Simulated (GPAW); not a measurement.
Runs of GPAW 26.7.0 on Zr4C5. The cell holds a slab with vacuum, 9 atoms: a = 3.324 Å, b = 3.324 Å, c = 25.855 Å, α = 90.00°, β = 90.00°, γ = 120.00°. 

| level | potentials or basis | gap on the mesh (eV) | largest force (eV/Å) | work function (eV) |
| --- | --- | --- | --- | --- |
| LDA | the program's PAW data sets (release 1.2.1) made for this functional, pw | none | 1.81 | (a) |
| PBE | GPAW PAW data sets (gpaw-data 1.2.1), pw | none | 1.34 | 6.81 |
| RPBE | the program's PAW data sets (release 1.2.1) made for this functional, pw | none | 1.23 | 6.72 |
| PBEsol | PAW data sets generated in the run's folder for this functional, pw | none | 1.55 | 6.84 |

Alike in all rows: task relaxation of the atoms; no spin polarisation; cell atoms relaxed from: the (1 1 1) slab of ZrC, cut from the database cell, not relaxed; k mesh 7 × 7 × 1; cutoff (eV) 600; smearing fermi-dirac 0.05 eV.

Q: Fill in the values left out.

A: (a) 7.00.

Caveats: the cutoff is short for stress and forces, so pressures can be off by a GPa or more; these data sets are soft for forces on short bonds; the real-space grid changes only in steps as the cell moves.

A k mesh can miss the band edges, and the runs leave out spin-orbit coupling on Zr.

A gap of «none» marks a metal or a gap under the smearing width.

Not every run made on this cell is shown here.

Wall times with 9 atoms in the input: PBEsol relaxation, 18 min; LDA relaxation, 20 min; PBE relaxation, 21 min; RPBE relaxation, 22 min. They ran on one thread of AMD EPYC 7R43 (Zen 3). This isn't a like-for-like benchmark. The hosts were shared with other jobs.
